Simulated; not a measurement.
# AlN: scans of the energy surface, part 2 of 2

This session takes AlN and sets out to get the zone-centre phonons and trace the energy along mode 4.

DFT r2SCAN, scalar-relativistic, plane waves, PAW. The steps go on from the part before.

**7. Point x = -0.100 Å**

The input, input.yaml:

```yaml
crystal:
  lattice:
    - [0.0, 2.1849006262, 2.1849006262]
    - [2.1849006262, 0.0, 2.1849006262]
    - [2.1849006262, 2.1849006262, 0.0]
  atoms:
    - { symbol: Al, position: [-0.0118800081, 0.0118800081, 0.0118800081] }
    - { symbol: "N", position: [0.772884336, 0.727115664, 0.727115664] }
basis:
  ecutwfc: 500
kpoints:
  mp_grid: { grid: [10, 10, 10] }
hamiltonian:
  xc: r2scan
scf:
  occupations: { method: gaussian, width: 0.05 }
output:
  forces: true
  stress: true
  eigenvalues: true
```

Launch:

```console
$ dft run input.yaml --threads 2 --pin off --max-ram 5120MiB --backend cpu --events-out ev --progress --plain --runs-dir out
```

The log of the run, shortened:

```text
[...]
SCF converged after 6 iterations
Free energy (F): -928.266901 eV
[...]
E sigma→0 (E₀):  -928.266901 eV
Fermi energy:    8.841386 eV
[...]
--- Forces (eV/Å), atoms counted from 1 ---
  atom   1  Al    -2.21601185     0.00000000    -0.00000000
  atom   2  N      2.21605847    -0.00000000     0.00000000
[...]
--- Stress (GPa, compression-positive) ---
       -0.128034       0.000000      -0.000000
        0.000000       4.364600     -10.378355
       -0.000000     -10.378355       4.364600
  P = ⅓ Tr σ = 2.8671 GPa (28.671 kbar)
--- Band table (eV; the first three rows and the last of 171) ---
  k-point 0: bands = ["-9.0552", "6.2524", "6.7067", "7.0717", "11.4785", "20.1592", "20.2444", "20.2516"]
[...]
```

Wall time 3.4 s (2 threads of Intel Xeon Platinum 8259CL at 2.50GHz (Skylake/Cascade Lake), shared host); peak memory 0.43 GiB.

**8. x = 0.050 Å**

Edit input.yaml of step 7 so:

```diff
@@ -6,4 +6,4 @@
   atoms:
-    - { symbol: Al, position: [-0.0118800081, 0.0118800081, 0.0118800081] }
-    - { symbol: "N", position: [0.772884336, 0.727115664, 0.727115664] }
+    - { symbol: Al, position: [0.005940004, -0.005940004, -0.005940004] }
+    - { symbol: "N", position: [0.738557832, 0.761442168, 0.761442168] }
 basis:
```

Launch:

```console
$ dft run input.yaml --threads 2 --pin off --max-ram 5120MiB --backend cpu --events-out ev --progress --plain --runs-dir out
```

The log of the run, shortened:

```text
Warning: RAYON_NUM_THREADS=2 ignored (pool sized by the plan → 2); use --threads N
[...]
Pseudopotentials: kind: paw
Pseudopotential: Al, paw, valence charge 3, recommended cutoff 500 eV (meta_gga), Al.paw
Pseudopotential: N, paw, valence charge 5, recommended cutoff 500 eV (meta_gga), N.paw
Functional definition: r2SCAN
[...]
Crystal: 2 atoms, lattice volume = 20.861 Å³
Basis set: ecut = 500 eV, 531 PW (Γ), exchange–correlation on 96×96×96 points (64 copies of the dense FFT grid, shifted against one another)
Bands: 8, of which v1, the nominal top of the filled ones, is band 4 counted from 1 (3 counted from 0)
Symmetry: 4 space group operations
Space group: Imm2 (ITA 44), of the structure as read, at distance tolerance 2.8e-5 Å
k-points: 171 of 1000 (time reversal used)
[...]
SCF iter   1: F=—  HF=-928.324188 eV  |F-HF|=—  |Δ(HF+E_count)|=         —  Δρ=6.96e-3  dr2=1.09e-2  dr2_τ=1.57e-1  ethr=1.77e-3  ⟨swp⟩=4.8  Hψ=10195  notcnv=0
[...]
SCF iter   6: F=-928.394256 eV  HF=-928.394257 eV  |F-HF|=2.85e-8  |Δ(HF+E_count)|=   2.38e-8  Δρ=1.64e-5  dr2=6.60e-8  dr2_τ=1.16e-9  ethr=1.25e-9  ⟨swp⟩=5.0  Hψ=6857  notcnv=0
[...]
SCF converged after 6 iterations
Free energy (F): -928.394256 eV
[...]
E sigma→0 (E₀):  -928.394256 eV
Fermi energy:    8.758499 eV
[...]
--- Forces (eV/Å), atoms counted from 1 ---
  atom   1  Al     1.12747292     0.00000000    -0.00000000
  atom   2  N     -1.12750971    -0.00000000     0.00000000
[...]
--- Stress (GPa, compression-positive) ---
       -0.028602       0.000000      -0.000000
        0.000000       1.094231       5.056095
       -0.000000       5.056095       1.094231
  P = ⅓ Tr σ = 0.7200 GPa (7.200 kbar)
--- Band table (eV; the first three rows and the last of 171) ---
  k-point 0: bands = ["-9.0485", "6.4755", "6.6945", "6.8909", "11.5189", "20.1853", "20.2197", "20.2354"]
[...]
```

It took 3.3 s on 2 threads of Intel Xeon Platinum 8259CL at 2.50GHz (Skylake/Cascade Lake), shared host; peak memory 0.44 GiB.

**9. At x = 0.175 Å**

Edit input.yaml of step 8 so:

```diff
@@ -6,4 +6,4 @@
   atoms:
-    - { symbol: Al, position: [0.005940004, -0.005940004, -0.005940004] }
-    - { symbol: "N", position: [0.738557832, 0.761442168, 0.761442168] }
+    - { symbol: Al, position: [0.0207900141, -0.0207900141, -0.0207900141] }
+    - { symbol: "N", position: [0.709952412, 0.790047588, 0.790047588] }
 basis:
```

Launch:

```console
$ dft run input.yaml --threads 2 --pin off --max-ram 5120MiB --backend cpu --events-out ev --progress --plain --runs-dir out
```

The log of the run, shortened:

```text
[...]
SCF converged after 6 iterations
Free energy (F): -927.928168 eV
[...]
E sigma→0 (E₀):  -927.928168 eV
Fermi energy:    8.936197 eV
[...]
--- Forces (eV/Å), atoms counted from 1 ---
  atom   1  Al     3.68933434     0.00000000    -0.00000000
  atom   2  N     -3.68938081    -0.00000000     0.00000000
[...]
--- Stress (GPa, compression-positive) ---
       -0.567006       0.000000      -0.000000
        0.000000      13.173222      19.363960
       -0.000000      19.363960      13.173222
  P = ⅓ Tr σ = 8.5931 GPa (85.931 kbar)
--- Band table (eV; the first three rows and the last of 171) ---
  k-point 0: bands = ["-9.0720", "5.9192", "6.7433", "7.3006", "11.3681", "20.1260", "20.2520", "20.3188"]
[...]
```

It took 3.3 s on 2 threads of Intel Xeon Platinum 8259CL at 2.50GHz (Skylake/Cascade Lake), shared host; peak memory 0.43 GiB.

**10. x = 0.125 Å**

Edit input.yaml of step 9 so:

```diff
@@ -6,4 +6,4 @@
   atoms:
-    - { symbol: Al, position: [0.0207900141, -0.0207900141, -0.0207900141] }
-    - { symbol: "N", position: [0.709952412, 0.790047588, 0.790047588] }
+    - { symbol: Al, position: [0.0148500101, -0.0148500101, -0.0148500101] }
+    - { symbol: "N", position: [0.72139458, 0.77860542, 0.77860542] }
 basis:
```

Launch:

```console
$ dft run input.yaml --threads 2 --pin off --max-ram 5120MiB --backend cpu --events-out ev --progress --plain --runs-dir out
```

The log of the run, shortened:

```text
[...]
SCF converged after 6 iterations
Free energy (F): -928.172844 eV
[...]
E sigma→0 (E₀):  -928.172844 eV
Fermi energy:    8.876924 eV
[...]
--- Forces (eV/Å), atoms counted from 1 ---
  atom   1  Al     2.73335351     0.00000000    -0.00000000
  atom   2  N     -2.73340344    -0.00000000     0.00000000
[...]
--- Stress (GPa, compression-positive) ---
       -0.224425       0.000000      -0.000000
        0.000000       6.794684      13.215195
       -0.000000      13.215195       6.794684
  P = ⅓ Tr σ = 4.4550 GPa (44.550 kbar)
--- Band table (eV; the first three rows and the last of 171) ---
  k-point 0: bands = ["-9.0600", "6.1401", "6.7162", "7.1539", "11.4483", "20.1471", "20.2554", "20.2637"]
[...]
```

It took 3.4 s on 2 threads of Intel Xeon Platinum 8259CL at 2.50GHz (Skylake/Cascade Lake), shared host; peak memory 0.43 GiB.

**11. At x = 0.075 Å**

Edit input.yaml of step 10 so:

```diff
@@ -6,4 +6,4 @@
   atoms:
-    - { symbol: Al, position: [0.0148500101, -0.0148500101, -0.0148500101] }
-    - { symbol: "N", position: [0.72139458, 0.77860542, 0.77860542] }
+    - { symbol: Al, position: [0.008910006, -0.008910006, -0.008910006] }
+    - { symbol: "N", position: [0.732836748, 0.767163252, 0.767163252] }
 basis:
```

Launch:

```console
$ dft run input.yaml --threads 2 --pin off --max-ram 5120MiB --backend cpu --events-out ev --progress --plain --runs-dir out
```

The log of the run, shortened:

```text
Warning: RAYON_NUM_THREADS=2 ignored (pool sized by the plan → 2); use --threads N
[...]
Pseudopotentials: kind: paw
Pseudopotential: Al, paw, valence charge 3, recommended cutoff 500 eV (meta_gga), Al.paw
Pseudopotential: N, paw, valence charge 5, recommended cutoff 500 eV (meta_gga), N.paw
Functional definition: r2SCAN
[...]
Crystal: 2 atoms, lattice volume = 20.861 Å³
Basis set: ecut = 500 eV, 531 PW (Γ), exchange–correlation on 96×96×96 points (64 copies of the dense FFT grid, shifted against one another)
Bands: 8, of which v1, the nominal top of the filled ones, is band 4 counted from 1 (3 counted from 0)
Symmetry: 4 space group operations
Space group: Imm2 (ITA 44), of the structure as read, at distance tolerance 2.8e-5 Å
k-points: 171 of 1000 (time reversal used)
[...]
SCF iter   1: F=—  HF=-928.271199 eV  |F-HF|=—  |Δ(HF+E_count)|=         —  Δρ=6.99e-3  dr2=1.10e-2  dr2_τ=1.58e-1  ethr=1.77e-3  ⟨swp⟩=4.8  Hψ=10226  notcnv=0
[...]
SCF iter   6: F=-928.340922 eV  HF=-928.340922 eV  |F-HF|=2.65e-8  |Δ(HF+E_count)|=   2.83e-8  Δρ=1.60e-5  dr2=6.31e-8  dr2_τ=1.10e-9  ethr=1.25e-9  ⟨swp⟩=5.0  Hψ=6867  notcnv=0
[...]
SCF converged after 6 iterations
Free energy (F): -928.340922 eV
[...]
E sigma→0 (E₀):  -928.340922 eV
Fermi energy:    8.801882 eV
[...]
--- Forces (eV/Å), atoms counted from 1 ---
  atom   1  Al     1.67906512     0.00000000    -0.00000000
  atom   2  N     -1.67911165    -0.00000000     0.00000000
[...]
--- Stress (GPa, compression-positive) ---
       -0.065950       0.000000      -0.000000
        0.000000       2.460954       7.668125
       -0.000000       7.668125       2.460954
  P = ⅓ Tr σ = 1.6187 GPa (16.187 kbar)
--- Band table (eV; the first three rows and the last of 171) ---
  k-point 0: bands = ["-9.0513", "6.3645", "6.6995", "6.9840", "11.5021", "20.1720", "20.2298", "20.2447"]
[...]
```

Run time: 3.8 s. Hardware: 2 threads of Intel Xeon Platinum 8259CL at 2.50GHz (Skylake/Cascade Lake), shared host; peak memory 0.43 GiB.

**12. Point x = 0.025 Å**

Edit input.yaml of step 11 so:

```diff
@@ -6,4 +6,4 @@
   atoms:
-    - { symbol: Al, position: [0.008910006, -0.008910006, -0.008910006] }
-    - { symbol: "N", position: [0.732836748, 0.767163252, 0.767163252] }
+    - { symbol: Al, position: [0.002970002, -0.002970002, -0.002970002] }
+    - { symbol: "N", position: [0.744278916, 0.755721084, 0.755721084] }
 basis:
```

Launch:

```console
$ dft run input.yaml --threads 2 --pin off --max-ram 5120MiB --backend cpu --events-out ev --progress --plain --runs-dir out
```

The log of the run, shortened:

```text
[...]
SCF converged after 6 iterations
Free energy (F): -928.426442 eV
[...]
E sigma→0 (E₀):  -928.426442 eV
Fermi energy:    8.711415 eV
[...]
--- Forces (eV/Å), atoms counted from 1 ---
  atom   1  Al     0.56615917     0.00000000    -0.00000000
  atom   2  N     -0.56617981    -0.00000000     0.00000000
[...]
--- Stress (GPa, compression-positive) ---
       -0.009037       0.000000      -0.000000
        0.000000       0.271614       2.511095
       -0.000000       2.511095       0.271614
  P = ⅓ Tr σ = 0.1781 GPa (1.781 kbar)
--- Band table (eV; the first three rows and the last of 171) ---
  k-point 0: bands = ["-9.0468", "6.5845", "6.6915", "6.7929", "11.5289", "20.1987", "20.2138", "20.2242"]
[...]
```

Wall time 3.4 s (2 threads of Intel Xeon Platinum 8259CL at 2.50GHz (Skylake/Cascade Lake), shared host); peak memory 0.43 GiB.

**13. The scan collected**

All points in order; energies are free energies above the reference cell:

```
 x (Å)  ΔE (meV/cell)  force along the mode (eV/Å)  pressure (GPa)  gap on the mesh (eV)
-0.200          657.4                        6.256            11.1                  3.19
-0.100          170.3                        3.366             2.9                  3.54
 0.000            0.0                        0.000             0.0                  3.94
 0.025           10.8                       -0.860             0.2                  3.84
 0.050           42.9                       -1.713             0.7                  3.74
 0.075           96.3                       -2.551             1.6                  3.64
 0.125          264.4                       -4.152             4.5                  3.45
 0.150          377.6                       -4.901             6.4                  3.36
 0.175          509.0                       -5.605             8.6                  3.27
```

Not run, since symmetry makes them alike: 0.200 repeats -0.200, -0.150 repeats 0.150, 0.100 repeats -0.100, -0.050 repeats 0.050. Energy, pressure and gap are the same there.

**14. Outcome**

This closing draws on all 2 parts.

| quantity | value |
| --- | --- |
| modes | 6 from 0 to 663 cm⁻¹ |
| harmonic wavenumber of the mode (freezing in a mode) | 663 cm⁻¹ |
| the same from the force at an amplitude of 0.025 Å (freezing in a mode) | 663 cm⁻¹ |

In words: Normal modes: the cell is stable against its own zone-centre modes, which says nothing of other wave vectors. Freezing in a mode: the force at the smallest amplitude gives 663 cm⁻¹ against 663 cm⁻¹ from the phonon run, so the curve is close to a parabola there. The undisturbed cell stays the lowest of the sampled points. The gap on the mesh stays between 3.19 and 3.94 eV.
